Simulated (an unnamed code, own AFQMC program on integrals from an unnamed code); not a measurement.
# The gallium atom (doublet): AFQMC on the coupled-cluster ladder, cc-pVQZ

Aim: compute the gallium atom (doublet) with auxiliary-field quantum Monte Carlo on the same integrals as coupled cluster, and set the energies side by side.

The runs use the unnamed code, Gaussian basis, and an in-house AFQMC program on its integrals; all values are calculated; cc-pVQZ, frozen cores.

The runs, in order: Full CI; PBE (unrestricted); r2SCAN (unrestricted); PBE0 (unrestricted); CCSD(T) on UHF; B3LYP (unrestricted); wB97M-V (unrestricted); B2PLYP (unrestricted); Full CI; Full CI (quartet); Phaseless AFQMC, CISD trial on UHF; Phaseless AFQMC, single-determinant trial on UHF.

1 further run of the same task is left out (it didn't finish).

**1. The atom**

A free atom, in its lowest state of this spin that the program finds. No spin-orbit coupling is included. The filled d shell of Ga may be among the frozen orbitals whatever the setting's name suggests; the logs give the count.

1 atom, charge 0, spin multiplicity 2.

**2. Full CI**

Contents of in.yaml:

```yaml
crystal:
  periodic: [false, false, false]
  atoms:
    - {symbol: Ga, position_ang: [0.000000, 0.000000, 0.000000]}
basis:
  gaussian: {orbitals: cc-pVQZ}
magnetization: {spin_polarized: false, initial_magnetization: 1}
correlation: {method: fci, electrons: outside_noble_gas}
```

Launch:

```bash
$ dft run in.yaml --threads 1 --pin off --events-out ev --progress --plain --max-ram 16896MiB --backend cuda --devices 0, --max-vram 18GiB
```

What it wrote:

```text
Functional definition: HF
  name "HF"
  cite "Fock, Z. Phys. 61, 126 (1930) doi:10.1007/BF01340294"
  parent pbe
  exchange = exact_x
  correlation = 0
689 factors; integrals over basis functions are off by at most 3.1e-8 eV
mean field evaluation 1: about -52334.3490 eV, gradient 2.5e0 eV
mean field evaluation 2: about -52334.3490 eV, gradient 2.5e0 eV
mean field evaluation 4: about -52334.5724 eV, gradient 1.3e0 eV
mean field evaluation 8: about -52334.5974 eV, gradient 2.2e-1 eV
mean field evaluation 16: about -52334.0422 eV, gradient 4.5e0 eV
mean field evaluation 32: about -52334.5997 eV, gradient 1.8e-1 eV
mean field -52334.59772207 eV, -1923.2609926215 hartree, gradient 1.4e-6 eV, S^2 0.750000; 3 other end points of the search recorded, 0 dependent functions left out
mean field evaluation 64: about -52334.6876 eV, gradient 3.1e-1 eV
14 core orbitals not correlated: weight in the atoms' cores, before any rotation towards them, 1.000 or more for the frozen orbitals, at most 0.000 for the correlated occupied ones
reference -52334.59772207 eV, -1923.2609926215 hartree; 2, 1 occupied and 52, 53 virtual orbitals, 689 factors
state -52336.02912695 eV, -1923.3135957807 hartree
Total energy: -52336.02912695 eV, -1923.3135957807 hartree
```

Wall time 15 s (1 × NVIDIA H100 80GB HBM3 with 1 thread of AMD EPYC 7R13 (Zen 3), shared host); peak host memory 1.5 GiB.

From the report: 9,796 determinants, symmetry B3u.

**3. PBE (unrestricted)**

Contents of in.yaml:

```yaml
crystal:
  periodic: [false, false, false]
  atoms:
    - {symbol: Ga, position_ang: [0.000000, 0.000000, 0.000000]}
basis:
  gaussian: {orbitals: cc-pVQZ}
magnetization: {spin_polarized: true, initial_magnetization: 1}
hamiltonian: {xc: {name: PBE}}
output: {orbitals: {seedname: orbitals}}
```

Launch:

```bash
$ dft run in.yaml --threads 1 --pin off --events-out ev --progress --plain --max-ram 5632MiB --backend cpu
```

What it wrote:

```text
Functional definition: PBE
  name "PBE"
  cite "Perdew, Burke & Ernzerhof, Phys. Rev. Lett. 77, 3865 (1996) doi:10.1103/PhysRevLett.77.3865"
  parent pbe
  parameter kappa = 0.804
  parameter beta = 0.06672455060314922
  exchange = pbe_x(kappa = kappa, mu = beta*pi^2/3)
  correlation = pbe_c(beta = beta)
417 factors; their error is unknown
mean field evaluation 1: about -52369.5159 eV, gradient 1.4e1 eV
mean field evaluation 2: about -52369.3159 eV, gradient 1.8e1 eV
mean field evaluation 4: about -52369.8582 eV, gradient 1.2e-1 eV
mean field evaluation 8: about -52369.8115 eV, gradient 5.0e-4 eV
mean field evaluation 16: about -52369.8115 eV, gradient 6.0e-5 eV
mean field -52369.81151132 eV, -1924.5550755077 hartree, gradient 6.1e-5 eV, S^2 0.752333; 1 other end points of the search recorded, 0 dependent functions left out
reference -52369.81154407 eV, -1924.5550767114 hartree; 16, 15 occupied and 52, 53 virtual orbitals, 417 factors
Total energy: -52369.81154407 eV, -1924.5550767114 hartree
```

It took 1 s on 1 thread of AMD EPYC 7R13 (Zen 3), shared host; peak memory 1.5 GiB.

From the report: ⟨S²⟩ of the determinant 0.752 (pure doublet: 0.75).

**4. r2SCAN (unrestricted)**

Changes to in.yaml since step 3:

```diff
@@ -7,3 +7,2 @@
 magnetization: {spin_polarized: true, initial_magnetization: 1}
-hamiltonian: {xc: {name: PBE}}
-output: {orbitals: {seedname: orbitals}}
+hamiltonian: {xc: {name: r2SCAN}}
```

Launched as before.

What it wrote:

```text
Functional definition: r2SCAN
  name "r2SCAN"
  cite "Furness, Kaplan, Ning, Perdew & Sun, J. Phys. Chem. Lett. 11, 8208 (2020) doi:10.1021/acs.jpclett.0c02405"
  cite "Furness, Kaplan, Ning, Perdew & Sun, J. Phys. Chem. Lett. 11, 9248 (2020) doi:10.1021/acs.jpclett.0c03077"
  parent r2scan
  parameter k0 = 0.174
  parameter k1 = 0.065
  parameter a1 = 4.9479
  exchange = r2scan_x(k0 = k0, k1 = k1, a1 = a1)
  correlation = r2scan_c
417 factors; their error is unknown
mean field evaluation 1: about -52377.1460 eV, gradient 9.2e0 eV
mean field evaluation 2: about -52377.1352 eV, gradient 1.1e1 eV
mean field evaluation 4: about -52377.3332 eV, gradient 1.7e-1 eV
mean field evaluation 8: about -52377.2840 eV, gradient 9.1e-4 eV
mean field evaluation 16: about -52377.2850 eV, gradient 1.4e-4 eV
mean field -52377.28398397 eV, -1924.8296838129 hartree, gradient 1.6e-5 eV, S^2 0.756135; 1 other end points of the search recorded, 0 dependent functions left out
reference -52377.28400298 eV, -1924.8296845114 hartree; 16, 15 occupied and 52, 53 virtual orbitals, 417 factors
Total energy: -52377.28400298 eV, -1924.8296845114 hartree
```

Run time: 2.3 s. Hardware: 1 thread of AMD EPYC 7R13 (Zen 3), shared host; peak memory 1.5 GiB.

From the report: ⟨S²⟩ of the determinant 0.756 (pure doublet: 0.75).

**5. PBE0 (unrestricted)**

Changes to in.yaml since step 4:

```diff
@@ -7,2 +7,3 @@
 magnetization: {spin_polarized: true, initial_magnetization: 1}
-hamiltonian: {xc: {name: r2SCAN}}
+hamiltonian: {xc: {name: PBE0}}
+output: {orbitals: {seedname: orbitals}}
```

The command is unchanged.

What it wrote:

```text
Functional definition: PBE0
  name "PBE0"
  cite "Adamo & Barone, J. Chem. Phys. 110, 6158 (1999) doi:10.1063/1.478522"
  cite "Perdew, Burke & Ernzerhof, Phys. Rev. Lett. 77, 3865 (1996) doi:10.1103/PhysRevLett.77.3865"
  parent pbe
  parameter a = 0.25
  parameter kappa = 0.804
  parameter beta = 0.06672455060314922
  exchange = (1 - a)*pbe_x(kappa = kappa, mu = beta*pi^2/3) + a*exact_x
  correlation = pbe_c(beta = beta)
505 factors; their error is unknown
mean field evaluation 1: about -52370.3957 eV, gradient 7.5e0 eV
mean field evaluation 2: about -52370.4110 eV, gradient 7.8e0 eV
mean field evaluation 4: about -52370.5129 eV, gradient 1.0e-1 eV
mean field evaluation 8: about -52370.8283 eV, gradient 1.6e-3 eV
mean field evaluation 16: about -52370.8281 eV, gradient 1.2e-1 eV
mean field -52370.82834709 eV, -1924.5924435331 hartree, gradient 1.1e-5 eV, S^2 0.753799; 1 other end points of the search recorded, 0 dependent functions left out
reference -52370.82837200 eV, -1924.5924444487 hartree; 16, 15 occupied and 52, 53 virtual orbitals, 505 factors
Total energy: -52370.82837200 eV, -1924.5924444487 hartree
```

Run time: 1.2 s. Hardware: 1 thread of AMD EPYC 7R13 (Zen 3), shared host; peak memory 1.5 GiB.

From the report: ⟨S²⟩ of the determinant 0.754 (pure doublet: 0.75).

**6. CCSD(T) on UHF**

Changes to in.yaml since step 5:

```diff
@@ -7,3 +7,2 @@
 magnetization: {spin_polarized: true, initial_magnetization: 1}
-hamiltonian: {xc: {name: PBE0}}
-output: {orbitals: {seedname: orbitals}}
+correlation: {method: ccsd_t, electrons: outside_noble_gas, hamiltonian_folder: ham}
```

Launch:

```bash
$ dft run in.yaml --threads 1 --pin off --events-out ev --progress --plain --max-ram 16896MiB --backend cuda --devices 0, --max-vram 18GiB
```

What it wrote:

```text
Functional definition: HF
  name "HF"
  cite "Fock, Z. Phys. 61, 126 (1930) doi:10.1007/BF01340294"
  parent pbe
  exchange = exact_x
  correlation = 0
437 factors; integrals over basis functions are off by at most 1.7e-4 eV
mean field evaluation 1: about -52334.4483 eV, gradient 2.9e0 eV
mean field evaluation 2: about -52334.4484 eV, gradient 2.9e0 eV
mean field evaluation 4: about -52334.6856 eV, gradient 2.7e-1 eV
mean field evaluation 8: about -52334.6856 eV, gradient 1.6e-6 eV
mean field evaluation 16: about -52334.6854 eV, gradient 1.5e-1 eV
mean field evaluation 32: about -52334.6856 eV, gradient 3.2e-3 eV
mean field evaluation 64: about -52334.6856 eV, gradient 3.9e-3 eV
mean field -52334.68558219 eV, -1923.2642214214 hartree, gradient 2.3e-6 eV, S^2 0.763343; 4 other end points of the search recorded, 0 dependent functions left out
14 core orbitals not correlated: weight in the atoms' cores, before any rotation towards them, 1.000 or more for the frozen orbitals, at most 0.000 for the correlated occupied ones
reference -52334.68558219 eV, -1923.2642214214 hartree; 2, 1 occupied and 52, 53 virtual orbitals, 437 factors
second order -0.98066819 eV of doubles, -0.00000000 eV of singles
cycle   1  -1.18150398 eV  change   -2.0e-1 eV  update   5.2e-2
cycle   2  -1.30726010 eV  change   -1.3e-1 eV  update   2.3e-2
cycle   3  -1.31136346 eV  change   -4.1e-3 eV  update   4.2e-3
cycle   4  -1.31316481 eV  change   -1.8e-3 eV  update   9.1e-4
cycle   5  -1.31278595 eV  change    3.8e-4 eV  update   1.9e-4
cycle   6  -1.31285804 eV  change   -7.2e-5 eV  update   4.8e-5
cycle   7  -1.31285372 eV  change    4.3e-6 eV  update   1.3e-5
cycle   8  -1.31285046 eV  change    3.3e-6 eV  update   2.7e-6
perturbative correction -0.02679989 eV, -0.0009848779 hartree
Total energy: -52336.02523254 eV, -1923.3134526639 hartree
```

Run time: 5 s. Hardware: 1 × NVIDIA H100 80GB HBM3 with 1 thread of AMD EPYC 7R13 (Zen 3), shared host; peak host memory 1.5 GiB.

From the report: ⟨S²⟩ of the determinant 0.763 (pure doublet: 0.75); correlation -1.3397 eV; T1 0.015; largest double amplitude 0.07.

This run also writes the integrals to the folder ham.

**7. B3LYP (unrestricted)**

Changes to in.yaml since step 6:

```diff
@@ -7,2 +7,2 @@
 magnetization: {spin_polarized: true, initial_magnetization: 1}
-correlation: {method: ccsd_t, electrons: outside_noble_gas, hamiltonian_folder: ham}
+hamiltonian: {xc: {name: B3LYP}}
```

Launch:

```bash
$ dft run in.yaml --threads 1 --pin off --events-out ev --progress --plain --max-ram 5632MiB --backend cpu
```

What it wrote:

```text
Functional definition: B3LYP
  name "B3LYP"
  cite "Stephens, Devlin, Chabalowski & Frisch, J. Phys. Chem. 98, 11623 (1994) doi:10.1021/j100096a001"
  cite "Becke, Phys. Rev. A 38, 3098 (1988) doi:10.1103/PhysRevA.38.3098"
  cite "Lee, Yang & Parr, Phys. Rev. B 37, 785 (1988) doi:10.1103/PhysRevB.37.785"
  cite "Vosko, Wilk & Nusair, Can. J. Phys. 58, 1200 (1980) doi:10.1139/p80-159"
  parameter a0 = 0.2
  parameter ax = 0.72
  parameter ac = 0.81
  exchange = (1 - a0 - ax)*slater_x + ax*b88_x + a0*exact_x
  correlation = (1 - ac)*vwn_rpa_c + ac*lyp_c
493 factors; their error is unknown
mean field evaluation 1: about -52378.8334 eV, gradient 9.6e0 eV
mean field evaluation 2: about -52378.8145 eV, gradient 1.1e1 eV
mean field evaluation 4: about -52378.9967 eV, gradient 9.0e-2 eV
mean field evaluation 8: about -52379.2404 eV, gradient 1.8e-3 eV
mean field evaluation 16: about -52379.2404 eV, gradient 1.9e-4 eV
mean field -52379.24039825 eV, -1924.9015807112 hartree, gradient 1.4e-5 eV, S^2 0.752382; 1 other end points of the search recorded, 0 dependent functions left out
reference -52379.24055712 eV, -1924.9015865496 hartree; 16, 15 occupied and 52, 53 virtual orbitals, 493 factors
Total energy: -52379.24055712 eV, -1924.9015865496 hartree
```

It took 1.4 s on 1 thread of AMD EPYC 7R13 (Zen 3), shared host; peak memory 1.5 GiB.

From the report: ⟨S²⟩ of the determinant 0.752 (pure doublet: 0.75).

**8. wB97M-V (unrestricted)**

Changes to in.yaml since step 7:

```diff
@@ -7,2 +7,3 @@
 magnetization: {spin_polarized: true, initial_magnetization: 1}
-hamiltonian: {xc: {name: B3LYP}}
+hamiltonian: {xc: {name: wB97M-V}}
+output: {orbitals: {seedname: orbitals}}
```

Same command.

What it wrote:

```text
Functional definition: wB97M-V
  name "wB97M-V"
  cite "Mardirossian & Head-Gordon, J. Chem. Phys. 144, 214110 (2016) doi:10.1063/1.4952647"
  cite "Becke, J. Chem. Phys. 107, 8554 (1997) doi:10.1063/1.475007"
  cite "Vydrov & Van Voorhis, J. Chem. Phys. 133, 244103 (2010) doi:10.1063/1.3521275"
  # Of w^i u^j: cxij and so on, Table III.
  parameter omega = 0.3/bohr
  parameter cx = 0.15
  parameter cx01 = 1.007
  parameter cx10 = 0.259
  parameter css00 = 0.443
  parameter css04 = -1.437
  parameter css10 = -4.535
  parameter css20 = -3.390
  parameter css43 = 4.278
  parameter cos00 = 1.000
  parameter cos10 = 1.358
  parameter cos20 = 2.924
  parameter cos21 = -8.812
  parameter cos60 = -1.390
  parameter cos61 = 9.142
  parameter b = 6.0
  parameter c = 0.01
  gx(w, u) = 1 - cx + cx01*u + cx10*w
  gss(w, u) = css00 + css04*u^4 + css10*w + css20*w^2 + css43*w^4*u^3
  gos(w, u) = cos00 + cos10*w + (cos20 + cos21*u)*w^2 + (cos60 + cos61*u)*w^6
  exchange = spin_sum(e_x_unif_sr(omega)*gx(b97_w, b97_u_x)) + cx*exact_x_sr(omega) + exact_x_lr(omega)
  correlation = spin_sum(e_c_pw_mod_same_spin*gss(b97_w, b97_u_same))
      + integral(e_c_pw_mod_opposite_spin*gos(b97_w_opposite, b97_u_opposite)) + vv10(b, c)
465 factors; their error is unknown
84 factors; integrals over basis functions are off by at most 1.6e-4 eV
mean field evaluation 1: about -52374.6712 eV, gradient 6.9e0 eV
mean field evaluation 2: about -52374.7379 eV, gradient 6.3e0 eV
mean field evaluation 4: about -52374.8127 eV, gradient 8.0e-2 eV
mean field evaluation 8: about -52374.9825 eV, gradient 5.7e-3 eV
mean field -52374.98250539 eV, -1924.7451060348 hartree, gradient 2.4e-5 eV, S^2 0.752535; 0 other end points of the search recorded, 0 dependent functions left out
reference -52374.98253651 eV, -1924.7451071786 hartree; 16, 15 occupied and 52, 53 virtual orbitals, 465 factors
Total energy: -52374.98253651 eV, -1924.7451071786 hartree
```

It took 2.8 s on 1 thread of AMD EPYC 7R13 (Zen 3), shared host; peak memory 1.5 GiB.

From the report: ⟨S²⟩ of the determinant 0.753 (pure doublet: 0.75).

**9. B2PLYP (unrestricted)**

Contents of in.yaml:

```yaml
crystal:
  periodic: [false, false, false]
  atoms:
    - {symbol: Ga, position_ang: [0.000000, 0.000000, 0.000000]}
basis:
  gaussian: {orbitals: cc-pVQZ}
magnetization: {spin_polarized: true, initial_magnetization: 1}
hamiltonian: {xc: {name: B2PLYP}}
correlation: {electrons: outside_noble_gas}
```

The command is unchanged.

What it wrote:

```text
Functional definition: B2PLYP
  name "B2PLYP"
  cite "Grimme, J. Chem. Phys. 124, 034108 (2006) doi:10.1063/1.2148954"
  cite "Becke, Phys. Rev. A 38, 3098 (1988) doi:10.1103/PhysRevA.38.3098"
  cite "Lee, Yang & Parr, Phys. Rev. B 37, 785 (1988) doi:10.1103/PhysRevB.37.785"
  parameter a = 0.53
  parameter c = 0.27
  exchange = (1 - a)*b88_x + a*exact_x
  correlation = (1 - c)*lyp_c + c*(mp2_os + mp2_ss)
437 factors; integrals over basis functions are off by at most 1.7e-4 eV
mean field evaluation 1: about -52366.1400 eV, gradient 4.4e0 eV
mean field evaluation 2: about -52366.1395 eV, gradient 4.4e0 eV
mean field evaluation 4: about -52366.2260 eV, gradient 5.4e-1 eV
mean field evaluation 8: about -52366.2290 eV, gradient 1.5e-3 eV
mean field evaluation 16: about -52366.2290 eV, gradient 2.1e-6 eV
mean field -52366.22899692 eV, -1924.4234205320 hartree, gradient 2.1e-6 eV, S^2 0.755193; 0 other end points of the search recorded, 0 dependent functions left out
14 core orbitals not correlated: weight in the atoms' cores, before any rotation towards them, 1.000 or more for the frozen orbitals, at most 0.000 for the correlated occupied ones
reference -52366.22909652 eV, -1924.4234241921 hartree; 2, 1 occupied and 52, 53 virtual orbitals, 437 factors
second order -1.27047243 eV of doubles, -0.00000000 eV of singles
Total energy: -52366.57212408 eV, -1924.4360302223 hartree
```

Wall time 1.3 s (1 thread of AMD EPYC 7R13 (Zen 3), shared host); peak memory 1.5 GiB.

From the report: ⟨S²⟩ of the determinant 0.755 (pure doublet: 0.75).

**10. Full CI**

Contents of in.yaml:

```yaml
hamiltonian:
  integrals:
    folder: ../ham
correlation: {method: fci}
```

Launch:

```bash
$ dft run in.yaml --threads 1 --pin off --events-out ev --progress --plain --max-ram 16896MiB --backend cuda --devices 0, --max-vram 18GiB
```

What it wrote:

```text
Functional definition: HF
  name "HF"
  cite "Fock, Z. Phys. 61, 126 (1930) doi:10.1007/BF01340294"
  parent pbe
  exchange = exact_x
  correlation = 0
reference -52334.68558219 eV, -1923.2642214214 hartree; 2, 1 occupied and 52, 53 virtual orbitals, 437 factors
state -52336.03351265 eV, -1923.3137569523 hartree
Total energy: -52336.03351265 eV, -1923.3137569523 hartree
```

It took 15 s on 1 × NVIDIA H100 80GB HBM3 with 1 thread of AMD EPYC 7R13 (Zen 3), shared host; peak host memory 1.5 GiB.

From the report: 9,796 determinants.

**11. Full CI (quartet)**

Contents of in.yaml:

```yaml
crystal:
  periodic: [false, false, false]
  atoms:
    - {symbol: Ga, position_ang: [0.000000, 0.000000, 0.000000]}
basis:
  gaussian: {orbitals: cc-pVQZ}
magnetization: {spin_polarized: false, initial_magnetization: 3}
correlation: {method: fci, electrons: outside_noble_gas}
```

Same command.

What it wrote:

```text
Functional definition: HF
  name "HF"
  cite "Fock, Z. Phys. 61, 126 (1930) doi:10.1007/BF01340294"
  parent pbe
  exchange = exact_x
  correlation = 0
689 factors; integrals over basis functions are off by at most 3.1e-8 eV
mean field evaluation 1: about -52329.9566 eV, gradient 8.7e0 eV
mean field evaluation 2: about -52329.9566 eV, gradient 8.7e0 eV
mean field evaluation 4: about -52331.5815 eV, gradient 1.2e0 eV
mean field evaluation 8: about -52331.5867 eV, gradient 2.9e-1 eV
mean field evaluation 16: about -52330.3476 eV, gradient 6.4e0 eV
mean field evaluation 32: about -52329.9572 eV, gradient 8.7e0 eV
mean field -52331.58714524 eV, -1923.1503559638 hartree, gradient 2.7e-6 eV, S^2 3.750000; 3 other end points of the search recorded, 0 dependent functions left out
mean field evaluation 64: about -52331.6370 eV, gradient 2.4e-1 eV
14 core orbitals not correlated: weight in the atoms' cores, before any rotation towards them, 1.000 or more for the frozen orbitals, at most 0.000 for the correlated occupied ones
reference -52331.58714524 eV, -1923.1503559638 hartree; 3, 0 occupied and 51, 54 virtual orbitals, 689 factors
state -52331.93545762 eV, -1923.1631562076 hartree
Total energy: -52331.93545762 eV, -1923.1631562076 hartree
```

Run time: 14 s. Hardware: 1 × NVIDIA H100 80GB HBM3 with 1 thread of AMD EPYC 7R13 (Zen 3), shared host; peak host memory 1.5 GiB.

From the report: 3,090 determinants, symmetry B2g.

(Continued in part 2 of 2.)
